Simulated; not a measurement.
# CH3NZn: a spread of methods and bases

Aim: run CH3NZn under a spread of inputs, and see what each costs and gives.

The runs use an electronic-structure code, Gaussian basis; the settings change from run to run.

**1. The molecule**

The structure was relaxed beforehand with PBE0-D4 in a triple-zeta def2 set.

6 atoms, charge 0, spin multiplicity 1.

Atoms are counted from 1 here; the program's logs count them from 0.

Bond lengths: C1–N2 1.260 Å, C1–H4 1.095 Å, C1–H5 1.092 Å, N2–H6 1.020 Å. Angles: N2–C1–H4 124.8°, N2–C1–H5 118.7°, H4–C1–H5 116.6°, C1–N2–H6 111.7°.

**2. PBE-QIDH/x2c-TZVPPall**

Set apart from the defaults: atoms shaken by 0.03 Å, high accuracy.

Contents of in.yaml:

```yaml
crystal:
  periodic: [false, false, false]
  atoms:
    - {symbol: C, position_ang: [-0.476808, -0.006370, -0.516246]}
    - {symbol: N, position_ang: [-0.194248, 0.050175, 0.696939]}
    - {symbol: Zn, position_ang: [2.838077, -0.430373, 0.797953]}
    - {symbol: H, position_ang: [-1.541160, 0.192629, -0.953383]}
    - {symbol: H, position_ang: [0.298855, -0.201961, -1.277118]}
    - {symbol: H, position_ang: [-0.985982, 0.254842, 1.298637]}
basis:
  gaussian: {orbitals: x2c-TZVPPall}
hamiltonian: {xc: {name: PBE-QIDH}}
accuracy: high
output: {forces: true}
```

Command:

```bash
$ dft run in.yaml --threads 2 --pin off --events-out ev --progress --plain --max-ram 4352MiB
```

The program printed (excerpt; [...] marks lines left out):

```text
Functional definition: PBE-QIDH
  name "PBE-QIDH"
  cite "Brémond, Sancho-García, Pérez-Jiménez & Adamo, J. Chem. Phys. 141, 031101 (2014) doi:10.1063/1.4890314"
  cite "Perdew, Burke & Ernzerhof, Phys. Rev. Lett. 77, 3865 (1996) doi:10.1103/PhysRevLett.77.3865"
[...]
2755 factors; integrals over basis functions are off by at most 1.8e-8 eV
[...]
mean field -51419.36825961 eV, -1889.6269302410 hartree, gradient 4.8e-8 eV, S^2 0.000000; 0 other end points of the search recorded, 0 dependent functions left out
7 core orbitals not correlated: weight in the atoms' cores, before any rotation towards them, 1.000 or more for the frozen orbitals, at most 0.000 for the correlated occupied ones
reference -51419.36826064 eV, -1889.6269302789 hartree; 16, 16 occupied and 145, 145 virtual orbitals, 2755 factors
second order -36.27974454 eV of doubles, -0.00000000 eV of singles
[...]
Total energy: -51431.46150882 eV, -1890.0713489524 hartree
Relativity: scalar
Atom 0 at    -0.476808    -0.006370    -0.516246 Å, force    -1.991697     0.550322    -1.851645 eV/Å
Atom 1 at    -0.194248     0.050175     0.696939 Å, force     0.405399    -0.105718     0.742051 eV/Å
Atom 2 at     2.838077    -0.430373     0.797953 Å, force     0.029886    -0.005913     0.001272 eV/Å
Atom 3 at    -1.541160     0.192629    -0.953383 Å, force     1.863782    -0.441887     0.790717 eV/Å
Atom 4 at     0.298855    -0.201961    -1.277118 Å, force    -0.309075     0.017760     0.579108 eV/Å
Atom 5 at    -0.985982     0.254842     1.298637 Å, force     0.001706    -0.014563    -0.261503 eV/Å
Dipole moment:    -0.557228     0.088360    -0.185135 e Å
```

Run time: 34 s. Hardware: 2 threads of Arm Neoverse V1, shared host; peak memory 0.78 GiB.

Largest force 2.775 eV/Å, dipole 2.85 D.

**3. PBE0/def2-TZVPD**

This run has charge +1, multiplicity 2, atoms shaken by 0.03 Å, a grid of angular degree 11, D4 dispersion, relativity set to scalar.

Contents of in.yaml:

```yaml
crystal:
  periodic: [false, false, false]
  atoms:
    - {symbol: C, position_ang: [-0.547700, -0.011808, -0.566585]}
    - {symbol: N, position_ang: [-0.139720, 0.118088, 0.689029]}
    - {symbol: Zn, position_ang: [2.852346, -0.411804, 0.847546]}
    - {symbol: H, position_ang: [-1.549016, 0.165072, -0.935614]}
    - {symbol: H, position_ang: [0.252636, -0.196625, -1.309391]}
    - {symbol: H, position_ang: [-1.047501, 0.286909, 1.309061]}
basis:
  gaussian: {orbitals: def2-TZVPD, final_grid: {core_spheres: 5, valence_spheres: 4, degree: 11}}
total_charge: 1
magnetization: {spin_polarized: true, initial_magnetization: 1}
hamiltonian: {xc: {name: PBE0}, dispersion: d4, pseudopotentials: {relativity: scalar}}
```

The command is unchanged.

The program printed:

```text
Functional definition: PBE0
  name "PBE0"
  cite "Adamo & Barone, J. Chem. Phys. 110, 6158 (1999) doi:10.1063/1.478522"
  cite "Perdew, Burke & Ernzerhof, Phys. Rev. Lett. 77, 3865 (1996) doi:10.1103/PhysRevLett.77.3865"
  parent pbe
  parameter a = 0.25
  parameter kappa = 0.804
  parameter beta = 0.06672455060314922
  exchange = (1 - a)*pbe_x(kappa = kappa, mu = beta*pi^2/3) + a*exact_x
  correlation = pbe_c(beta = beta)
1043 factors; their error is unknown
mean field evaluation 1: about -51303.3803 eV, gradient 7.2e1 eV
mean field evaluation 2: about -50947.1104 eV, gradient 1.6e2 eV
mean field evaluation 4: about -51328.8813 eV, gradient 3.6e1 eV
mean field evaluation 8: about -51336.8503 eV, gradient 4.8e0 eV
mean field evaluation 16: about -51337.2842 eV, gradient 5.8e-2 eV
mean field -51337.28424628 eV, -1886.6103983897 hartree, gradient 2.0e-5 eV, S^2 0.753298; 0 other end points of the search recorded, 0 dependent functions left out
reference -51337.28428155 eV, -1886.6103996859 hartree; 23, 22 occupied and 129, 130 virtual orbitals, 1043 factors
Total energy: -51337.35172667 eV, -1886.6128782484 hartree
Relativity: scalar
```

Wall time 3.4 s (2 threads of Arm Neoverse V1, shared host).

⟨S²⟩ 0.753.

**4. B2PLYP/def2-SVPD**

This run has charge +1, multiplicity 2, atoms shaken by 0.03 Å.

Contents of in.yaml:

```yaml
crystal:
  periodic: [false, false, false]
  atoms:
    - {symbol: C, position_ang: [-0.537516, 0.006381, -0.557107]}
    - {symbol: N, position_ang: [-0.152065, 0.047126, 0.711771]}
    - {symbol: Zn, position_ang: [2.918177, -0.400634, 0.762261]}
    - {symbol: H, position_ang: [-1.484247, 0.207034, -0.920765]}
    - {symbol: H, position_ang: [0.360290, -0.186770, -1.252789]}
    - {symbol: H, position_ang: [-0.943261, 0.275085, 1.300149]}
basis:
  gaussian: {orbitals: def2-SVPD}
total_charge: 1
magnetization: {spin_polarized: true, initial_magnetization: 1}
hamiltonian: {xc: {name: B2PLYP}}
```

Same command.

The program printed (excerpt; [...] marks lines left out):

```text
Functional definition: B2PLYP
  name "B2PLYP"
  cite "Grimme, J. Chem. Phys. 124, 034108 (2006) doi:10.1063/1.2148954"
  cite "Becke, Phys. Rev. A 38, 3098 (1988) doi:10.1103/PhysRevA.38.3098"
  cite "Lee, Yang & Parr, Phys. Rev. B 37, 785 (1988) doi:10.1103/PhysRevB.37.785"
[...]
950 factors; integrals over basis functions are off by at most 9.9e-4 eV
[...]
mean field -50960.99192379 eV, -1872.7819105982 hartree, gradient 3.6e-6 eV, S^2 0.752224; 3 other end points of the search recorded, 0 dependent functions left out
7 core orbitals not correlated: weight in the atoms' cores, before any rotation towards them, 1.000 or more for the frozen orbitals, at most 0.000 for the correlated occupied ones
reference -50960.99208221 eV, -1872.7819164200 hartree; 16, 15 occupied and 75, 76 virtual orbitals, 950 factors
second order -21.31242533 eV of doubles, -0.00000000 eV of singles
Total energy: -50966.74643704 eV, -1872.9933850599 hartree
```

Run time: 9 s. Hardware: 2 threads of Arm Neoverse V1, shared host.

⟨S²⟩ 0.752.

**5. wB97/pcseg-2**

This run has charge +1, multiplicity 2, atoms shaken by 0.03 Å, a grid of angular degree 23.

Contents of in.yaml:

```yaml
crystal:
  periodic: [false, false, false]
  atoms:
    - {symbol: C, position_ang: [-0.482488, 0.034401, -0.544635]}
    - {symbol: N, position_ang: [-0.167881, 0.100228, 0.665638]}
    - {symbol: Zn, position_ang: [2.885572, -0.421326, 0.753422]}
    - {symbol: H, position_ang: [-1.505909, 0.173236, -0.980079]}
    - {symbol: H, position_ang: [0.316797, -0.211673, -1.290524]}
    - {symbol: H, position_ang: [-1.005042, 0.285471, 1.284784]}
basis:
  gaussian: {orbitals: pcseg-2, final_grid: {core_spheres: 8, valence_spheres: 7, degree: 23}}
total_charge: 1
magnetization: {spin_polarized: true, initial_magnetization: 1}
hamiltonian: {xc: {name: wB97}}
output: {forces: true}
```

Same command.

The program printed (excerpt; [...] marks lines left out):

```text
Functional definition: wB97
  name "wB97"
  cite "Chai & Head-Gordon, J. Chem. Phys. 128, 084106 (2008) doi:10.1063/1.2834918"
  cite "Becke, J. Chem. Phys. 107, 8554 (1997) doi:10.1063/1.475007"
[...]
  # The coefficients of nought are those of the uniform gas.
[...]
      + integral(e_c_pw_opposite_spin*poly(b97_u_opposite, 1, cos1, cos2, cos3, cos4))
921 factors; their error is unknown
230 factors; integrals over basis functions are off by at most 5.3e-5 eV
[...]
mean field -50991.73247835 eV, -1873.9116051418 hartree, gradient 5.2e-5 eV, S^2 0.754311; 0 other end points of the search recorded, 0 dependent functions left out
[...]
reference -50991.73247323 eV, -1873.9116049535 hartree; 23, 22 occupied and 135, 136 virtual orbitals, 921 factors
Total energy: -50991.73247323 eV, -1873.9116049535 hartree
Atom 0 at    -0.482488     0.034401    -0.544635 Å, force    -0.064202    -0.333480    -2.031015 eV/Å
Atom 1 at    -0.167881     0.100228     0.665638 Å, force    -0.425397     0.077250     1.388324 eV/Å
Atom 2 at     2.885572    -0.421326     0.753422 Å, force    -0.938268     0.179929     0.171844 eV/Å
Atom 3 at    -1.505909     0.173236    -0.980079 Å, force     0.753656    -0.075189     0.610269 eV/Å
Atom 4 at     0.316797    -0.211673    -1.290524 Å, force    -0.757195     0.319124     0.498263 eV/Å
Atom 5 at    -1.005042     0.285471     1.284784 Å, force     1.431406    -0.167634    -0.637684 eV/Å
Dipole moment:     0.154351    -0.044625    -0.108378 e Å
```

Run time: 3.8 s. Hardware: 2 threads of Arm Neoverse V1, shared host.

Largest force 2.059 eV/Å, ⟨S²⟩ 0.754.

**6. wB97X/def2-TZVPD**

Set apart from the defaults: charge +1, multiplicity 2, restricted open-shell orbitals, atoms shaken by 0.03 Å, a point charge of 2.00 e beside it.

Contents of in.yaml:

```yaml
crystal:
  periodic: [false, false, false]
  atoms:
    - {symbol: C, position_ang: [-0.483571, 0.078211, -0.557392]}
    - {symbol: N, position_ang: [-0.129186, 0.078859, 0.692379]}
    - {symbol: Zn, position_ang: [2.907998, -0.419727, 0.771827]}
    - {symbol: H, position_ang: [-1.515938, 0.144030, -0.951790]}
    - {symbol: H, position_ang: [0.271464, -0.198814, -1.293737]}
    - {symbol: H, position_ang: [-0.948754, 0.280618, 1.235969]}
basis:
  gaussian: {orbitals: def2-TZVPD, point_charges: [{charge: 2.00, position_ang: [6.296, 0.594, -0.086]}]}
total_charge: 1
magnetization: {spin_polarized: false, initial_magnetization: 1}
hamiltonian: {xc: {name: wB97X}}
```

Launched as before.

The program printed (excerpt; [...] marks lines left out):

```text
Functional definition: wB97X
  name "wB97X"
  cite "Chai & Head-Gordon, J. Chem. Phys. 128, 084106 (2008) doi:10.1063/1.2834918"
  cite "Becke, J. Chem. Phys. 107, 8554 (1997) doi:10.1063/1.475007"
[...]
  # The coefficients of nought are those of the uniform gas.
[...]
      + exact_x_lr(omega)
[...]
      + integral(e_c_pw_opposite_spin*poly(b97_u_opposite, 1, cos1, cos2, cos3, cos4))
1028 factors; their error is unknown
277 factors; integrals over basis functions are off by at most 3.5e-5 eV
[...]
mean field -50982.18378906 eV, -1873.5606972825 hartree, gradient 5.2e-5 eV, S^2 0.750000; 5 other end points of the search recorded, 0 dependent functions left out
reference -50982.18375220 eV, -1873.5606959281 hartree; 23, 22 occupied and 129, 130 virtual orbitals, 1028 factors
Total energy: -50982.18375220 eV, -1873.5606959281 hartree
```

It took 30 s on 2 threads of Arm Neoverse V1, shared host; peak memory 0.69 GiB.

**7. SVWN5/def2-TZVPP**

Contents of in.yaml:

```yaml
crystal:
  periodic: [false, false, false]
  atoms:
    - {symbol: C, position_ang: [-0.486949, 0.020017, -0.549190]}
    - {symbol: N, position_ang: [-0.171754, 0.082206, 0.669449]}
    - {symbol: Zn, position_ang: [2.886380, -0.418276, 0.797495]}
    - {symbol: H, position_ang: [-1.500322, 0.159242, -0.940011]}
    - {symbol: H, position_ang: [0.295442, -0.186529, -1.283032]}
    - {symbol: H, position_ang: [-0.980698, 0.279338, 1.258887]}
basis:
  gaussian: {orbitals: def2-TZVPP}
hamiltonian: {xc: {name: SVWN5}}
```

Same command.

The program printed:

```text
Functional definition: SVWN5
  name "SVWN5"
  cite "Dirac, Proc. Camb. Phil. Soc. 26, 376 (1930) doi:10.1017/S0305004100016108"
  cite "Slater, Phys. Rev. 81, 385 (1951) doi:10.1103/PhysRev.81.385"
  cite "Vosko, Wilk & Nusair, Can. J. Phys. 58, 1200 (1980) doi:10.1139/p80-159"
  exchange = slater_x
  correlation = vwn5_c
1011 factors; their error is unknown
mean field evaluation 1: about -50840.2969 eV, gradient 1.2e2 eV
mean field evaluation 2: about -50161.6279 eV, gradient 3.4e2 eV
mean field evaluation 4: about -50891.8176 eV, gradient 2.8e1 eV
mean field evaluation 8: about -50894.9507 eV, gradient 3.7e-1 eV
mean field evaluation 16: about -50894.9329 eV, gradient 4.7e-3 eV
mean field -50894.93290323 eV, -1870.3542863690 hartree, gradient 1.5e-5 eV, S^2 0.000000; 0 other end points of the search recorded, 0 dependent functions left out
reference -50894.93293923 eV, -1870.3542876921 hartree; 23, 23 occupied and 145, 145 virtual orbitals, 1011 factors
Total energy: -50894.93293923 eV, -1870.3542876921 hartree
```

Wall time 1 s (2 threads of Arm Neoverse V1, shared host).

**8. B3LYP5/def2-mTZVP**

in.yaml: that of step 7 with these lines changed.

```diff
@@ -10,3 +10,3 @@
 basis:
-  gaussian: {orbitals: def2-TZVPP}
-hamiltonian: {xc: {name: SVWN5}}
+  gaussian: {orbitals: def2-mTZVP}
+hamiltonian: {xc: {name: B3LYP5}}
```

Launched as before.

The program printed (excerpt; [...] marks lines left out):

```text
Functional definition: B3LYP5
  name "B3LYP5"
  cite "Stephens, Devlin, Chabalowski & Frisch, J. Phys. Chem. 98, 11623 (1994) doi:10.1021/j100096a001"
  cite "Becke, Phys. Rev. A 38, 3098 (1988) doi:10.1103/PhysRevA.38.3098"
  cite "Lee, Yang & Parr, Phys. Rev. B 37, 785 (1988) doi:10.1103/PhysRevB.37.785"
  cite "Vosko, Wilk & Nusair, Can. J. Phys. 58, 1200 (1980) doi:10.1139/p80-159"
[...]
802 factors; integrals over basis functions are off by at most 1.1e-3 eV
[...]
mean field -50992.23538942 eV, -1873.9300867826 hartree, gradient 1.9e-5 eV, S^2 0.000000; 0 other end points of the search recorded, 0 dependent functions left out
reference -50992.23561797 eV, -1873.9300951817 hartree; 23, 23 occupied and 57, 57 virtual orbitals, 802 factors
Total energy: -50992.23561797 eV, -1873.9300951817 hartree
```

Run time: 1.2 s. Hardware: 2 threads of Arm Neoverse V1, shared host.

**9. wB97X-V/def2-SVPD**

Options: atoms shaken by 0.03 Å, a grid of angular degree 47, finite nuclei, the search for lower states set to off.

Contents of in.yaml:

```yaml
crystal:
  periodic: [false, false, false]
  atoms:
    - {symbol: C, position_ang: [-0.483470, -0.030473, -0.541342]}
    - {symbol: N, position_ang: [-0.126426, 0.086127, 0.700542]}
    - {symbol: Zn, position_ang: [2.865151, -0.420975, 0.811810]}
    - {symbol: H, position_ang: [-1.490860, 0.166712, -0.929471]}
    - {symbol: H, position_ang: [0.280790, -0.170495, -1.295346]}
    - {symbol: H, position_ang: [-0.985153, 0.264242, 1.274236]}
basis:
  gaussian: {orbitals: def2-SVPD, final_grid: {core_spheres: 20, valence_spheres: 16, degree: 47}, nuclear_model: gaussian}
hamiltonian: {xc: {name: wB97X-V}}
scf: {lower_state_search: off}
```

The command is unchanged.

The program printed (excerpt; [...] marks lines left out):

```text
Functional definition: wB97X-V
  name "wB97X-V"
  cite "Mardirossian & Head-Gordon, Phys. Chem. Chem. Phys. 16, 9904 (2014) doi:10.1039/C3CP54374A"
  cite "Becke, J. Chem. Phys. 107, 8554 (1997) doi:10.1063/1.475007"
  cite "Vydrov & Van Voorhis, J. Chem. Phys. 133, 244103 (2010) doi:10.1063/1.3521275"
[...]
      + integral(e_c_pw_opposite_spin*poly(b97_u_opposite, cos0, cos1)) + vv10(b, c)
[...]
954 factors; their error is unknown
272 factors; integrals over basis functions are off by at most 2.6e-4 eV
[...]
mean field -50980.12373064 eV, -1873.4849915320 hartree, gradient 6.6e-6 eV, S^2 0.000000; 0 other end points of the search recorded, 0 dependent functions left out
reference -50980.12372854 eV, -1873.4849914547 hartree; 23, 23 occupied and 75, 75 virtual orbitals, 954 factors
Total energy: -50980.12372854 eV, -1873.4849914547 hartree
Checks for a lower state left out: stability, starts, cluster_reference, orbital_swaps, neighbouring_geometries, increment
```

Wall time 2.7 s (2 threads of Arm Neoverse V1, shared host).

**10. All runs side by side**

```csv
level,charge,multiplicity,geometry,functions,energy (eV),time
PBE-QIDH/x2c-TZVPPall,0,1,shaken,168,-51431.462,34 s
PBE0/def2-TZVPD,1,2,shaken,152,-51337.352,3.4 s
B2PLYP/def2-SVPD,1,2,shaken,98,-50966.746,9 s
wB97/pcseg-2,1,2,shaken,158,-50991.732,3.8 s
wB97X/def2-TZVPD,1,2,"shaken, point charge",152,-50982.184,30 s
SVWN5/def2-TZVPP,0,1,relaxed,168,-50894.933,1 s
B3LYP5/def2-mTZVP,0,1,relaxed,80,-50992.236,1.2 s
wB97X-V/def2-SVPD,0,1,shaken,98,-50980.124,2.7 s
```

**11. Summary of results**

| quantity | value |
| --- | --- |
| runs | 8 |
| quickest | SVWN5/def2-TZVPP, 1 s |
| slowest | PBE-QIDH/x2c-TZVPPall, 34 s |
| spread of total energies, same state and geometry | 97.3 eV |

PBE-QIDH/x2c-TZVPPall took 34 times as long as SVWN5/def2-TZVPP. The jobs differ in tasks and options as well as level. Total energies at one charge and spin differ by 97 eV between levels, so only differences within one level mean anything.
